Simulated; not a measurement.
# LaAg: stress in a strained cell

LaAg is deformed so: zz strain of -2 %. What stress and forces result, by LAPW, PAW and all-electron datasets made for the crystal?

Method: DFT PBEsol, scalar-relativistic.

## (1) Starting point

The structure is cubic, space group Pm-3m (No. 221). The conventional cell has a = 3.760 Å, b = 3.760 Å, c = 3.760 Å, α = 90.00°, β = 90.00°, γ = 90.00°. Around La (site symmetry m-3m) lie 8 Ag at 3.26 Å. Ag (site symmetry m-3m) is surrounded by 8 La at 3.26 Å.

Structure file:

```
La Ag
1.0
     3.76000    0.00000    0.00000
     0.00000    3.76000    0.00000
     0.00000    0.00000    3.76000
La Ag
1 1
Direct
  0.50000 0.50000 0.50000
  0.00000 0.00000 0.00000
```

Atoms are numbered in the order of the input: La1, Ag2.

## (2) The deformed structure

Space group Pm-3m before, P4/mmm after.

## (3) LAPW, all electrons

input.yaml reads:

```yaml
crystal:
  lattice:
    - [3.76, 0.0, 0.0]
    - [0.0, 3.76, 0.0]
    - [0.0, 0.0, 3.6848]
  atoms:
    - { symbol: La, position: [0.5, 0.5, 0.5] }
    - { symbol: Ag, position: [0.0, 0.0, 0.0] }
kpoints:
  mp_grid: { grid: [9, 9, 9] }
  band_path:
    path:
      - [0.0, 0.0, 0.0]
      - [0.0, 0.5, 0.0]
      - [0.5, 0.5, 0.0]
      - [0.0, 0.0, 0.0]
      - [0.0, 0.0, 0.5]
      - [0.0, 0.5, 0.5]
      - [0.5, 0.5, 0.5]
      - [0.0, 0.0, 0.5]
      - [0.0, 0.5, 0.0]
    npoints: 5
scf:
  occupations: { method: fermi_dirac, width: 0.08 }
hamiltonian:
  xc: pbesol
  pseudopotentials: { kind: all_electron, lapw: { basis_error: 0.00025 } }
output:
  forces: true
  stress: true
  eigenvalues: true
```

The run is started by

```sh
> dft run input.yaml --threads 1 --pin off --max-ram 3072MiB --backend cpu --events-out ev --progress --plain --runs-dir out
```

Output:

```text
LAPW: plane waves up to 7.198 Å⁻¹, error target 2.5e-4 eV per atom; small_component_spin mean_spin; Ag in spheres of 1.672 Å, 19 of its electrons in bands, Dirac shells []; La in spheres of 1.562 Å, 29 of its electrons in bands, Dirac shells []
Engine: dft
Pseudopotentials: kind: all_electron
Pseudopotential: La, LAPW, valence charge 29, Koelling and Harmon's equation, gaussian nucleus
Pseudopotential: Ag, LAPW, valence charge 19, Koelling and Harmon's equation, gaussian nucleus
Functional definition: PBEsol
  exchange = pbesol_x
  correlation = pbesol_c
Crystal: 2 atoms, lattice volume = 52.094 Å³
Basis set: ecut = 197.42030071060452 eV, 333 PW (Γ), exchange–correlation at level 2
Bands: 29, of which v1, the nominal top of the filled ones, is band 24 counted from 1 (23 counted from 0)
Symmetry: 16 space group operations
Space group: P4/mmm (ITA 123), of the structure as read, at distance tolerance 3.7e-5 Å
k-points: 75 of 729
Non-local potential: La, projectors of the file, none
Non-local potential: Ag, projectors of the file, none
Initial density: superposition of atomic densities (chi_scale 0.1, normalization cell, long waves kept (reshape's long-wave potential 0.00 eV rms))
Initial wavefunctions: plane waves of lowest kinetic energy (no species holds an atomic orbital)
Functional: x = pbesol(κ = 0.804, μ = 0.12345679012345678), c = pbesol(β = 0.046)
iter 1 solved again at ethr=7.22e-4 eV; its pass at ethr=1.00e-1 eV (dr2=3.47e-1 eV) is discarded
SCF iter   1: F=—  HF=-375608.845770 eV  |F-HF|=—  |Δ(HF+E_count)|=         —  Δρ=1.94e-2  dr2=3.47e-1  ethr=7.22e-4  ⟨swp⟩=2.2  Hψ=14361  notcnv=0
preconditioner: auto → Kerker (q_TF=auto, 2.691 Å⁻¹)  [metal: Δε(μ)=0.049 eV  Ē_g=8.172 eV  σ=0.080 eV  W_gap=0.15  n_scr=18 (ndim 8)  ℏωp=23.0 eV  f_vac=0.000  D(μ)=2.26/eV (n_scr^D=18)]
SCF iter   2: F=—  HF=-375608.960038 eV  |F-HF|=—  |Δ(HF+E_count)|=   1.14e-1  Δρ=1.74e-2  dr2=3.86e-1  ethr=7.22e-4  ⟨swp⟩=3.0  Hψ=7864  notcnv=0
SCF iter   3: F=—  HF=-375607.922139 eV  |F-HF|=—  |Δ(HF+E_count)|=    1.04e0  Δρ=7.43e-3  dr2=6.04e-2  ethr=7.22e-4  ⟨swp⟩=3.0  Hψ=7602  notcnv=0
SCF iter   4: F=—  HF=-375607.893463 eV  |F-HF|=—  |Δ(HF+E_count)|=         —  Δρ=3.47e-3  dr2=1.08e-2  ethr=1.26e-4  ⟨swp⟩=2.2  Hψ=7004  notcnv=0
the basis was enlarged: its passes take 427.3 KiB over the memory plan, 1 of 1 planned eigensolver slots
SCF iter   5: F=—  HF=-375607.893386 eV  |F-HF|=—  |Δ(HF+E_count)|=   7.66e-5  Δρ=1.85e-3  dr2=3.93e-3  ethr=2.24e-5  ⟨swp⟩=2.0  Hψ=6743  notcnv=0
iter 6 solved again at ethr=7.16e-7 eV; its pass at ethr=8.18e-6 eV (dr2=3.44e-4 eV) is discarded
SCF iter   6: F=—  HF=-375607.892983 eV  |F-HF|=—  |Δ(HF+E_count)|=   4.03e-4  Δρ=4.92e-4  dr2=3.39e-4  ethr=7.16e-7  ⟨swp⟩=2.0  Hψ=11264  notcnv=0
SCF iter   7: F=—  HF=-375607.892854 eV  |F-HF|=—  |Δ(HF+E_count)|=   1.29e-4  Δρ=4.29e-4  dr2=2.65e-4  ethr=7.07e-7  ⟨swp⟩=2.2  Hψ=6755  notcnv=0
SCF iter   8: F=—  HF=-375607.892692 eV  |F-HF|=—  |Δ(HF+E_count)|=   1.62e-4  Δρ=1.37e-4  dr2=2.22e-5  ethr=5.51e-7  ⟨swp⟩=2.4  Hψ=6777  notcnv=0
SCF iter   9: F=—  HF=-375607.892691 eV  |F-HF|=—  |Δ(HF+E_count)|=   1.08e-6  Δρ=5.13e-5  dr2=3.23e-6  ethr=4.62e-8  ⟨swp⟩=3.0  Hψ=6958  notcnv=0
SCF iter  10: F=—  HF=-375607.892687 eV  |F-HF|=—  |Δ(HF+E_count)|=   3.36e-6  Δρ=1.58e-5  dr2=3.04e-7  ethr=6.73e-9  ⟨swp⟩=2.5  Hψ=6796  notcnv=0
SCF iter  11: F=-375607.892687 eV  HF=-375607.892687 eV  |F-HF|=4.31e-8  |Δ(HF+E_count)|=   3.53e-7  Δρ=2.43e-6  dr2=5.40e-9  ethr=6.34e-10  ⟨swp⟩=3.0  Hψ=6898  notcnv=0
SCF 1 converged in 11 iterations: F = -375607.892687 eV  dr2 = 5.40e-9
NSCF: frozen V_eff on 41 k-points
SCF converged after 11 iterations
Free energy (F): -375607.892687 eV
Harris-Foulkes:  -375607.892687 eV  (|F-HF|=4.31e-8)
Internal energy: -375607.854341 eV  (E = F + TS)
E sigma→0 (E₀):  -375607.873514 eV
Entropy (-TS):   -0.038346 eV (-19.173 meV/atom)
Fermi energy:    16.274613 eV
--- Per-component energies (eV) ---
  E_band       = -2607.496656
  E_kinetic    = 397880.962255
  E_xc         = -9457.456951
  E_electrostatic = -764031.359646  (all electrons and nuclei)
  E_smearing   = -0.038346  (= −TS)
  E_closure    = 0.000000  (closes the sum)
  E_atoms      = -375598.802137  (free atoms, spherical and without spin; not in F)
  Σ components = -375607.892687   (vs F -375607.892687, Δ=0.00e0)
  Basis errors (estimates in eV, not in F): energy 7.1e-5 per atom: plane waves 6.3e-5 (3.2e-5 summed), levels above the bands 1.9e-11, relativity 5.0e-9, radial functions 8.4e-6, core shells 5.8e-9; eigenvalues (radial functions only) 2.6e-7; not estimated: angular momenta, meshes, grids; target (lapw.basis_error) 2.5e-4; muffin-tin radii Ag 1.672 Å, La 1.562 Å
--- Forces (eV/Å), atoms counted from 1 ---
  atom   1  La    -0.00000000     0.00000000     0.00000000
  atom   2  Ag     0.00000000     0.00000000     0.00000000
  max |Σ_I F_I| component: 1.08e-29 eV/Å
--- Stress (GPa, compression-positive) ---
        0.798008       0.000000       0.000000
        0.000000       0.798008      -0.000000
        0.000000      -0.000000       1.142806
  P = ⅓ Tr σ = 0.9129 GPa (9.129 kbar)
--- Band table (eV; the first three rows and the last of 75) ---
  k-point 0: bands = ["-243.0576", "-176.7439", "-176.7439", "-176.7423", "-80.8951", "-80.8934", "-80.8832", "-80.8821", "-80.8821", "-76.0688", "-39.5481", "-39.5481", "-39.5412", "-16.6649", "-0.0188", "-0.0188", "0.0492", "10.8776", "10.8824", "10.9486", "11.5585", "11.5981", "11.5981", "16.4423", "16.5186", "17.9415", "17.9415", "17.9686", "17.9686"]
  k-point 1: bands = ["-243.0576", "-176.7439", "-176.7439", "-176.7423", "-80.8951", "-80.8934", "-80.8832", "-80.8821", "-80.8821", "-76.0688", "-39.5481", "-39.5481", "-39.5416", "-16.6552", "-0.0747", "-0.0102", "-0.0102", "10.9082", "10.9762", "11.1709", "11.5659", "11.5923", "11.5923", "16.4837", "16.5753", "17.9144", "17.9316", "17.9316", "17.9887"]
  k-point 2: bands = ["-243.0576", "-176.7439", "-176.7439", "-176.7423", "-80.8951", "-80.8934", "-80.8832", "-80.8821", "-80.8821", "-76.0688", "-39.5480", "-39.5480", "-39.5427", "-16.6302", "-0.3721", "0.0116", "0.0116", "10.9881", "11.2085", "11.5800", "11.5800", "11.5847", "11.7730", "16.3908", "16.7543", "17.7130", "17.8893", "17.8893", "17.9693"]
  k-point 74: bands = ["-243.0576", "-176.7439", "-176.7439", "-176.7423", "-80.8950", "-80.8933", "-80.8832", "-80.8821", "-80.8821", "-76.0686", "-39.5502", "-39.5502", "-39.5443", "-16.4622", "-0.6493", "-0.5734", "-0.5732", "11.4636", "11.5225", "11.5293", "11.9416", "11.9745", "14.3216", "14.6283", "14.6841", "16.7345", "17.9936", "18.0083", "18.0164"]
```

Wall time 17 s (1 thread of Intel Xeon 6975P-C (Granite Rapids), shared host); peak memory 0.49 GiB.

This run gives: pressure 0.91 GPa; no gap.

## (4) PAW with frozen cores

input.yaml reads:

```yaml
crystal:
  lattice:
    - [3.76, 0.0, 0.0]
    - [0.0, 3.76, 0.0]
    - [0.0, 0.0, 3.6848]
  atoms:
    - { symbol: La, position: [0.5, 0.5, 0.5] }
    - { symbol: Ag, position: [0.0, 0.0, 0.0] }
kpoints:
  mp_grid: { grid: [9, 9, 9] }
scf:
  occupations: { method: fermi_dirac, width: 0.08 }
hamiltonian:
  xc: pbesol
  pseudopotentials: { kind: paw }
output:
  forces: true
  stress: true
  eigenvalues: true
  efg: { contact_densities: true }
```

The run is started by

```sh
> dft run input.yaml --threads 1 --pin off --max-ram 3072MiB --backend cpu --events-out ev --progress --plain --runs-dir out
```

Output:

```text
Ag, La: output.efg is read without spin–orbit coupling, which moves field gradients at and beside such atoms by some per cent and up to a factor of two; PAW files take it under magnetization.noncollinear and magnetization.spin_orbit
Engine: dft
Pseudopotentials: kind: paw
Pseudopotential: La, paw, valence charge 11, recommended cutoff 420 eV (normal)
Pseudopotential: Ag, paw, valence charge 19, recommended cutoff 420 eV (normal)
Functional definition: PBEsol
  exchange = pbesol_x
  correlation = pbesol_c
Crystal: 2 atoms, lattice volume = 52.094 Å³
Basis set: ecut = 420 eV, 1013 PW (Γ), exchange–correlation on 54×54×50 points (8 copies of the dense FFT grid, shifted against one another)
Bands: 19, of which v1, the nominal top of the filled ones, is band 15 counted from 1 (14 counted from 0)
Symmetry: 16 space group operations
Space group: P4/mmm (ITA 123), of the structure as read, at distance tolerance 3.7e-5 Å
k-points: 75 of 729
Non-local potential: La, projectors of the file, l = 0: 3, l = 1: 2, l = 2: 2, l = 3: 3
Non-local potential: Ag, projectors of the file, l = 0: 3, l = 1: 2, l = 2: 2, l = 3: 1
PAW form: soft (Blöchl's): semilocal exchange-correlation on the pseudo side does not see the compensation charge
PAW frozen core: La, regenerated for the run's functional, and the local potential with it (the file was generated under x = pbe(κ = 0.804, μ = 0.2195149727645171), c = pbe(β = 0.06672455060314922))
PAW frozen core: Ag, regenerated for the run's functional, and the local potential with it (the file was generated under x = pbe(κ = 0.804, μ = 0.2195149727645171), c = pbe(β = 0.06672455060314922))
PAW one-centre angular grid: La, 590 points (default); XC on 64 Gauss nodes
PAW one-centre angular grid: Ag, 590 points (default); XC on 64 Gauss nodes
Initial density: superposition of atomic densities (neutral atoms: chi_scale 0, normalization atom), corrected by the library's trained network
Initial wavefunctions: pseudopotential atomic-orbital guess
Functional: x = pbesol(κ = 0.804, μ = 0.12345679012345678), c = pbesol(β = 0.046)
SCF iter   1: F=—  HF=-13683.999866 eV  |F-HF|=—  |Δ(HF+E_count)|=         —  Δρ=5.92e-3  dr2=1.66e-2  ethr=1.77e-3  ⟨swp⟩=3.6  Hψ=5285  notcnv=0
preconditioner: auto → Kerker (q_TF=auto, 2.489 Å⁻¹)  [metal: Δε(μ)=0.064 eV  Ē_g=8.951 eV  σ=0.080 eV  W_gap=0.19  n_scr=18 (ndim 8)  ℏωp=23.0 eV  f_vac=0.000  D(μ)=1.66/eV (n_scr^D=18)]
SCF iter   2: F=—  HF=-13683.996026 eV  |F-HF|=—  |Δ(HF+E_count)|=   3.84e-3  Δρ=1.85e-3  dr2=1.71e-3  ethr=5.53e-5  ⟨swp⟩=2.1  Hψ=3051  notcnv=0
SCF iter   3: F=—  HF=-13683.995675 eV  |F-HF|=—  |Δ(HF+E_count)|=   3.50e-4  Δρ=1.07e-3  dr2=6.62e-4  ethr=5.68e-6  ⟨swp⟩=1.1  Hψ=1434  notcnv=0
SCF iter   4: F=—  HF=-13683.995464 eV  |F-HF|=—  |Δ(HF+E_count)|=   2.12e-4  Δρ=1.52e-4  dr2=1.33e-5  ethr=2.21e-6  ⟨swp⟩=2.6  Hψ=2545  notcnv=0
SCF iter   5: F=—  HF=-13683.995458 eV  |F-HF|=—  |Δ(HF+E_count)|=   6.29e-6  Δρ=4.40e-5  dr2=8.40e-7  ethr=4.44e-8  ⟨swp⟩=2.1  Hψ=2109  notcnv=0
SCF iter   6: F=-13683.995458 eV  HF=-13683.995458 eV  |F-HF|=1.05e-9  |Δ(HF+E_count)|=   9.46e-8  Δρ=5.30e-6  dr2=1.28e-8  ethr=3.33e-10  ⟨swp⟩=7.4  Hψ=6750  notcnv=0
SCF 1 converged in 6 iterations: F = -13683.995458 eV  dr2 = 1.28e-8
SCF converged after 6 iterations
Free energy (F): -13683.995458 eV
Harris-Foulkes:  -13683.995458 eV  (|F-HF|=1.05e-9)
Internal energy: -13683.957121 eV  (E = F + TS)
E sigma→0 (E₀):  -13683.976289 eV
Entropy (-TS):   -0.038336 eV (-19.168 meV/atom)
Fermi energy:    13.654957 eV
--- Per-component energies (eV) ---
  E_band       = -330.684841
  E_kinetic    = 720.275387
  E_local      = -3258.879159  (includes V_loc(G=0)·N_el)
  E_nonlocal   = 177.711989
  E_hartree    = 1443.748571
  E_xc         = -322.603658
  E_vxc        = -382.338882  (∫ρ·V_xc dr)
  E_paw        = -9162.168741  (= ΣΔE_a)
  E_vpaw       = -474.951226  (= ΣTr[D̂ρ^β])
  E_aug_tail   = 0.000287  (compensation charges beyond the density's cutoff)
  E_ewald      = -3282.534046
  E_core_change = 0.492249  (= ΣΔE_core)
  E_smearing   = -0.038336  (= −TS)
  E_closure    = -0.000000  (closes the sum)
  Σ components = -13683.995458   (vs F -13683.995458, Δ=0.00e0)
--- Forces (eV/Å), atoms counted from 1 ---
  atom   1  La     0.00000000    -0.00000000    -0.00000000
  atom   2  Ag    -0.00000000     0.00000000     0.00000000
  max |Σ_I F_I| component: 2.01e-29 eV/Å
--- Stress (GPa, compression-positive) ---
        0.785692       0.000000       0.000000
        0.000000       0.785692      -0.000000
        0.000000      -0.000000       1.130141
  P = ⅓ Tr σ = 0.9005 GPa (9.005 kbar)
--- PAW observables at the nuclei: V_zz in 10²¹ V/m², potentials from the cell's mean, atoms counted from 1 ---
  atom   1  La V_zz =    +1.419964   η = 0.0000   by run symmetry: allowed
            electrostatic potential = -9878.395481 V   contact ρ = 2244062.897599 e/Å³
  atom   2  Ag V_zz =    -0.243839   η = 0.0000   by run symmetry: allowed
            electrostatic potential = -7480.016307 V   contact ρ = 947057.570502 e/Å³
--- Band table (eV; the first three rows and the last of 75) ---
  k-point 0: bands = ["-78.6923", "-42.1734", "-42.1734", "-42.1661", "-19.2879", "-2.6396", "-2.6396", "-2.5717", "8.2587", "8.2637", "8.3291", "8.9396", "8.9795", "8.9795", "13.8228", "13.8991", "15.3037", "15.3037", "15.3298"]
  k-point 1: bands = ["-78.6923", "-42.1733", "-42.1733", "-42.1665", "-19.2781", "-2.6955", "-2.6311", "-2.6311", "8.2893", "8.3576", "8.5514", "8.9470", "8.9737", "8.9737", "13.8643", "13.9557", "15.2772", "15.2944", "15.2944"]
  k-point 2: bands = ["-78.6923", "-42.1733", "-42.1733", "-42.1676", "-19.2532", "-2.9928", "-2.6093", "-2.6093", "8.3693", "8.5898", "8.9613", "8.9613", "8.9658", "9.1535", "13.7718", "14.1348", "15.0770", "15.2553", "15.2553"]
  k-point 74: bands = ["-78.6921", "-42.1755", "-42.1755", "-42.1692", "-19.0853", "-3.2699", "-3.1941", "-3.1939", "8.8447", "8.9037", "8.9103", "9.3226", "9.3557", "11.7024", "12.0091", "12.0650", "14.1079", "15.3546", "15.3692"]
```

It took 3.8 s on 1 thread of Intel Xeon 6975P-C (Granite Rapids), shared host; peak memory 0.47 GiB.

This run gives: pressure 0.90 GPa; no gap; Vzz La1 1.42 (η = 0.00), Ag2 -0.24 (η = 0.00) (10²¹ V/m²).

(Part 1 of 2 ends here.)
